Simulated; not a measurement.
# CHAlGa (doublet): one geometry, many settings

Aim: run CHAlGa (doublet) at one geometry under a spread of methods and options, and see what each costs and gives.

Program: an electronic-structure code, Gaussian basis. Level of theory: the settings change from run to run. These are calculated values, not measurements.

21 further runs of the same task are left out: 3 for a known fault of the program, 2 that didn't finish, 16 set aside as unsound or not needed.

### 1 The system

The geometry is a PBE0/def2-TZVP stationary point (not a proven minimum). No spin-orbit coupling is included. The filled d shell of Ga may be among the frozen orbitals whatever the setting's name suggests; the logs give the count.

4 atoms, charge 0, spin multiplicity 2.

Atoms are counted from 1 here; the program's logs count them from 0.

Bond lengths: Al1–C2 1.865 Å, C2–Ga3 1.908 Å, C2–H4 1.098 Å. Angles: Al1–C2–Ga3 122.6°, Al1–C2–H4 121.7°, Ga3–C2–H4 115.7°.

Geometry (Å):

```xyz
4

Al    0.00000   -0.22319    2.28878
C     0.00000    0.75646    0.70222
Ga    0.00000   -0.07075   -1.01684
H     0.00000    1.85491    0.70271
```

### 2 HF/cc-pVDZ

Input file in.yaml:

```yaml
crystal:
  periodic: [false, false, false]
  atoms:
    - {symbol: Al, position_ang: [0.000000, -0.223190, 2.288777]}
    - {symbol: C, position_ang: [0.000000, 0.756460, 0.702219]}
    - {symbol: Ga, position_ang: [0.000000, -0.070755, -1.016840]}
    - {symbol: H, position_ang: [0.000000, 1.854907, 0.702710]}
basis:
  gaussian: {orbitals: cc-pVDZ, fitting: {mean_field: def2-universal-jkfit}}
magnetization: {spin_polarized: true, initial_magnetization: 1}
hamiltonian: {xc: hf}
output: {orbitals: {seedname: orbitals}}
```

Launch:

```
$ dft run in.yaml --threads 1 --pin off --events-out ev --progress --plain --max-ram 2393MiB
```

Standard output:

```text
Functional definition: HF
  name "HF"
  cite "Fock, Z. Phys. 61, 126 (1930) doi:10.1007/BF01340294"
  parent pbe
  exchange = exact_x
  correlation = 0
487 factors; integrals over basis functions are off by at most 2.5e-1 eV
mean field evaluation 1: about -59955.7630 eV, gradient 2.5e1 eV
mean field evaluation 2: about -59957.1636 eV, gradient 2.1e1 eV
mean field evaluation 4: about -59960.0148 eV, gradient 8.5e-1 eV
mean field evaluation 8: about -59960.0848 eV, gradient 1.0e-1 eV
mean field evaluation 16: about -59960.3497 eV, gradient 4.5e-3 eV
mean field evaluation 32: about -59960.1531 eV, gradient 1.2e0 eV
mean field evaluation 64: about -59960.1527 eV, gradient 1.1e0 eV
mean field evaluation 96: about -59960.0952 eV, gradient 2.6e0 eV
mean field evaluation 128: about -59960.2676 eV, gradient 4.4e-1 eV
mean field evaluation 160: about -59958.3378 eV, gradient 5.5e0 eV
mean field evaluation 192: about -59956.9317 eV, gradient 2.2e0 eV
mean field evaluation 224: about -59956.5306 eV, gradient 5.6e-1 eV
mean field evaluation 256: about -59960.0856 eV, gradient 8.0e-4 eV
mean field evaluation 288: about -59959.0020 eV, gradient 1.3e0 eV
mean field -59960.34966764 eV, -2203.5022077010 hartree, gradient 1.7e-5 eV, S^2 1.066384; 10 other end points of the search recorded, 0 dependent functions left out
reference -59960.34966764 eV, -2203.5022077010 hartree; 26, 25 occupied and 38, 39 virtual orbitals, 487 factors
Total energy: -59960.34966764 eV, -2203.5022077010 hartree
```

Run time: 10 s. Hardware: 1 thread of AMD EPYC 7B13, shared host.

From the report: ⟨S²⟩ of the determinant 1.066 (pure doublet: 0.75).

### 3 MP2 on ROHF/cc-pVDZ

Input file in.yaml:

```yaml
crystal:
  periodic: [false, false, false]
  atoms:
    - {symbol: Al, position_ang: [0.000000, -0.223190, 2.288777]}
    - {symbol: C, position_ang: [0.000000, 0.756460, 0.702219]}
    - {symbol: Ga, position_ang: [0.000000, -0.070755, -1.016840]}
    - {symbol: H, position_ang: [0.000000, 1.854907, 0.702710]}
basis:
  gaussian: {orbitals: cc-pVDZ}
magnetization: {spin_polarized: false, initial_magnetization: 1}
correlation: {method: mp2, electrons: outside_noble_gas}
```

The command is unchanged.

Standard output:

```text
Functional definition: HF
  name "HF"
  cite "Fock, Z. Phys. 61, 126 (1930) doi:10.1007/BF01340294"
  parent pbe
  exchange = exact_x
  correlation = 0
683 factors; integrals over basis functions are off by at most 7.9e-4 eV
mean field evaluation 1: about -59955.7860 eV, gradient 3.4e1 eV
mean field evaluation 2: about -59955.8109 eV, gradient 3.4e1 eV
mean field evaluation 4: about -59959.7003 eV, gradient 2.9e0 eV
mean field evaluation 8: about -59959.7666 eV, gradient 2.0e-1 eV
mean field evaluation 16: about -59959.7702 eV, gradient 2.1e-6 eV
mean field evaluation 32: about -59960.1980 eV, gradient 1.1e-3 eV
mean field evaluation 64: about -59958.0966 eV, gradient 1.7e1 eV
mean field evaluation 96: about -59959.7702 eV, gradient 1.3e-4 eV
mean field evaluation 128: about -59959.7702 eV, gradient 7.7e-3 eV
mean field evaluation 160: about -59959.7702 eV, gradient 2.9e-6 eV
mean field -59960.19796125 eV, -2203.4966325940 hartree, gradient 3.2e-6 eV, S^2 0.750000; 9 other end points of the search recorded, 0 dependent functions left out
mean field evaluation 192: about -59959.8390 eV, gradient 3.1e0 eV
mean field evaluation 224: about -59960.3152 eV, gradient 5.4e-1 eV
mean field evaluation 256: about -59957.3839 eV, gradient 3.6e0 eV
20 core orbitals not correlated: weight in the atoms' cores, before any rotation towards them, 0.990 or more for the frozen orbitals, at most 0.008 for the correlated occupied ones
reference -59960.19796125 eV, -2203.4966325940 hartree; 6, 5 occupied and 38, 39 virtual orbitals, 683 factors
second order -5.41245319 eV of doubles, -0.04915777 eV of singles
Total energy: -59965.65957221 eV, -2203.6973430949 hartree
```

It took 10 s on 1 thread of AMD EPYC 7B13, shared host.

### 4 BCCD on UHF/cc-pVDZ

in.yaml, as its differences from that of step 3:

```diff
@@ -9,3 +9,3 @@
   gaussian: {orbitals: cc-pVDZ}
-magnetization: {spin_polarized: false, initial_magnetization: 1}
-correlation: {method: mp2, electrons: outside_noble_gas}
+magnetization: {spin_polarized: true, initial_magnetization: 1}
+correlation: {method: bccd, electrons: outside_noble_gas}
```

Same command.

Standard output:

```text
Functional definition: HF
  name "HF"
  cite "Fock, Z. Phys. 61, 126 (1930) doi:10.1007/BF01340294"
  parent pbe
  exchange = exact_x
  correlation = 0
683 factors; integrals over basis functions are off by at most 7.9e-4 eV
mean field evaluation 1: about -59955.7480 eV, gradient 2.5e1 eV
mean field evaluation 2: about -59955.7732 eV, gradient 2.5e1 eV
mean field evaluation 4: about -59959.9131 eV, gradient 2.3e0 eV
mean field evaluation 8: about -59960.0594 eV, gradient 3.7e-1 eV
mean field evaluation 16: about -59960.0883 eV, gradient 5.1e-5 eV
mean field evaluation 32: about -59960.3523 eV, gradient 1.9e-6 eV
mean field evaluation 64: about -59960.0883 eV, gradient 8.5e-4 eV
mean field evaluation 96: about -59960.2845 eV, gradient 9.7e-2 eV
mean field evaluation 128: about -59960.0883 eV, gradient 2.2e-5 eV
mean field evaluation 160: about -59960.0291 eV, gradient 6.5e-1 eV
mean field evaluation 192: about -59960.2314 eV, gradient 9.7e-1 eV
mean field evaluation 224: about -59958.5173 eV, gradient 1.6e1 eV
mean field evaluation 256: about -59960.2774 eV, gradient 8.8e-2 eV
mean field evaluation 288: about -59960.3474 eV, gradient 1.1e-1 eV
mean field evaluation 320: about -59958.2003 eV, gradient 4.9e-1 eV
mean field evaluation 352: about -59958.1941 eV, gradient 2.5e0 eV
mean field evaluation 384: about -59958.0607 eV, gradient 9.2e-1 eV
mean field evaluation 416: about -59957.1596 eV, gradient 6.4e-1 eV
mean field evaluation 448: about -59954.0987 eV, gradient 1.3e1 eV
mean field evaluation 480: about -59958.0964 eV, gradient 9.6e-2 eV
mean field evaluation 512: about -59958.2159 eV, gradient 4.8e-3 eV
mean field evaluation 544: about -59957.2469 eV, gradient 7.4e-1 eV
mean field evaluation 576: about -59957.0748 eV, gradient 2.2e-1 eV
mean field evaluation 608: about -59957.1040 eV, gradient 5.2e-2 eV
mean field evaluation 640: about -59956.7705 eV, gradient 2.4e-3 eV
mean field evaluation 672: about -59956.7877 eV, gradient 1.1e-3 eV
mean field evaluation 704: about -59956.6690 eV, gradient 8.4e-2 eV
mean field evaluation 736: about -59956.5712 eV, gradient 6.7e-2 eV
mean field evaluation 768: about -59956.5482 eV, gradient 4.1e-3 eV
mean field evaluation 800: about -59956.2935 eV, gradient 1.8e-3 eV
mean field evaluation 832: about -59955.8221 eV, gradient 1.7e-3 eV
mean field evaluation 864: about -59955.7877 eV, gradient 5.3e-3 eV
mean field evaluation 896: about -59955.5181 eV, gradient 5.5e-1 eV
mean field evaluation 928: about -59956.8316 eV, gradient 7.8e-1 eV
mean field evaluation 960: about -59955.5509 eV, gradient 7.6e-2 eV
mean field evaluation 992: about -59955.1654 eV, gradient 9.8e-1 eV
mean field evaluation 1024: about -59960.2824 eV, gradient 5.9e-2 eV
mean field evaluation 1056: about -59958.0970 eV, gradient 1.3e-1 eV
mean field evaluation 1088: about -59958.2159 eV, gradient 2.8e-3 eV
mean field evaluation 1120: about -59958.0858 eV, gradient 4.4e-3 eV
mean field evaluation 1152: about -59958.0338 eV, gradient 3.6e0 eV
mean field evaluation 1184: about -59956.8921 eV, gradient 2.2e0 eV
mean field evaluation 1216: about -59956.7863 eV, gradient 1.2e-1 eV
mean field evaluation 1248: about -59957.1045 eV, gradient 5.3e-3 eV
mean field evaluation 1280: about -59956.8411 eV, gradient 2.1e-3 eV
mean field evaluation 1312: about -59957.4268 eV, gradient 6.2e-3 eV
mean field evaluation 1344: about -59956.6939 eV, gradient 3.2e0 eV
mean field evaluation 1376: about -59960.0830 eV, gradient 2.0e-1 eV
mean field evaluation 1408: about -59958.0971 eV, gradient 4.1e-2 eV
mean field evaluation 1440: about -59958.4304 eV, gradient 1.7e-2 eV
mean field evaluation 1472: about -59958.2159 eV, gradient 7.9e-3 eV
mean field evaluation 1504: about -59957.0608 eV, gradient 2.0e0 eV
mean field evaluation 1536: about -59958.1384 eV, gradient 2.9e0 eV
mean field evaluation 1568: about -59955.8544 eV, gradient 1.2e0 eV
mean field evaluation 1600: about -59958.1919 eV, gradient 8.7e0 eV
mean field evaluation 1632: about -59958.8773 eV, gradient 6.5e0 eV
mean field evaluation 1664: about -59958.0972 eV, gradient 3.1e-4 eV
mean field -59960.35231553 eV, -2203.5023050091 hartree, gradient 2.9e-6 eV, S^2 1.066420; 27 other end points of the search recorded, 0 dependent functions left out
determinant -59960.35231553 eV, -2203.5023050091 hartree, with singles and doubles -59966.83281206 eV, -2203.7404588640 hartree
determinant -59960.28701009 eV, -2203.4999050786 hartree, with singles and doubles -59966.73917190 eV, -2203.7370176518 hartree
determinant -59960.27620737 eV, -2203.4995080859 hartree, with singles and doubles -59966.74715081 eV, -2203.7373108713 hartree
determinant -59960.08834956 eV, -2203.4926044387 hartree, with singles and doubles -59967.00389146 eV, -2203.7467459159 hartree
determinant -59958.91082815 eV, -2203.4493313251 hartree, with singles and doubles -59964.73362291 eV, -2203.6633150855 hartree
determinant -59958.71957747 eV, -2203.4423029921 hartree, with singles and doubles -59964.64515272 eV, -2203.6600638663 hartree
determinant -59958.43045109 eV, -2203.4316777938 hartree, with singles and doubles -59965.55602591 eV, -2203.6935378385 hartree
determinant -59958.21587113 eV, -2203.4237921255 hartree, with singles and doubles -59964.53113103 eV, -2203.6558736465 hartree
determinant -59958.09722256 eV, -2203.4194318711 hartree, with singles and doubles -59964.64766035 eV, -2203.6601560198 hartree
determinant -59958.08580012 eV, -2203.4190121042 hartree, with singles and doubles -59964.39840718 eV, -2203.6509961348 hartree
determinant -59958.04771285 eV, -2203.4176124227 hartree, with singles and doubles -59964.39038586 eV, -2203.6507013569 hartree
determinant -59957.47329265 eV, -2203.3965028700 hartree, with singles and doubles -59963.90346888 eV, -2203.6328074879 hartree
determinant -59957.42679760 eV, -2203.3947942082 hartree, with singles and doubles -59964.08476074 eV, -2203.6394698409 hartree
determinant -59957.29429536 eV, -2203.3899248409 hartree, with singles and doubles -59963.78024436 eV, -2203.6282790702 hartree
determinant -59957.10446511 eV, -2203.3829487076 hartree, with singles and doubles -59963.72351738 eV, -2203.6261943920 hartree
determinant -59957.09712165 eV, -2203.3826788406 hartree, with singles and doubles -59964.01088674 eV, -2203.6367550214 hartree
determinant -59960.35231553 eV, -2203.5023050091 hartree, with singles and doubles -59966.93640491 eV, -2203.7442658311 hartree
determinant -59960.28701009 eV, -2203.4999050786 hartree, with singles and doubles -59966.74540856 eV, -2203.7372468446 hartree
determinant -59960.27620737 eV, -2203.4995080859 hartree, with singles and doubles -59966.74769984 eV, -2203.7373310476 hartree
determinant -59960.08834956 eV, -2203.4926044387 hartree, with singles and doubles -59967.00821260 eV, -2203.7469047149 hartree
20 core orbitals not correlated: weight in the atoms' cores, before any rotation towards them, 0.993 or more for the frozen orbitals, at most 0.006 for the correlated occupied ones
reference -59960.08834956 eV, -2203.4926044387 hartree; 6, 5 occupied and 38, 39 virtual orbitals, 683 factors
second order -5.96188589 eV of doubles, -0.00000000 eV of singles
cycle   1  -6.89143820 eV  change    2.8e-2 eV  update   2.1e-2
cycle   2  -6.89955677 eV  change   -8.1e-3 eV  update   8.9e-3
cycle   3  -6.88784898 eV  change    1.2e-2 eV  update   6.3e-3
cycle   4  -6.88386566 eV  change    4.0e-3 eV  update   3.6e-3
cycle   5  -6.88624479 eV  change   -2.4e-3 eV  update   1.9e-3
cycle   6  -6.88637274 eV  change   -1.3e-4 eV  update   1.2e-3
cycle   7  -6.88631363 eV  change    5.9e-5 eV  update   7.6e-4
cycle   8  -6.88628124 eV  change    3.2e-5 eV  update   5.7e-4
cycle   9  -6.88628272 eV  change   -1.5e-6 eV  update   4.3e-4
cycle  10  -6.88620052 eV  change    8.2e-5 eV  update   2.6e-4
cycle  11  -6.88618502 eV  change    1.6e-5 eV  update   1.5e-4
cycle  12  -6.88609767 eV  change    8.7e-5 eV  update   7.6e-5
cycle  13  -6.88609866 eV  change   -9.9e-7 eV  update   4.1e-5
cycle  14  -6.88608314 eV  change    1.6e-5 eV  update   2.3e-5
cycle  15  -6.88608424 eV  change   -1.1e-6 eV  update   1.2e-5
Total energy: -59966.97443380 eV, -2203.7456633670 hartree
```

It took 51 s on 1 thread of AMD EPYC 7B13, shared host.

From the report: ⟨S²⟩ of the determinant 0.961 (pure doublet: 0.75); correlation -6.8861 eV; largest double amplitude 0.08.

[end of part 1 of 2]
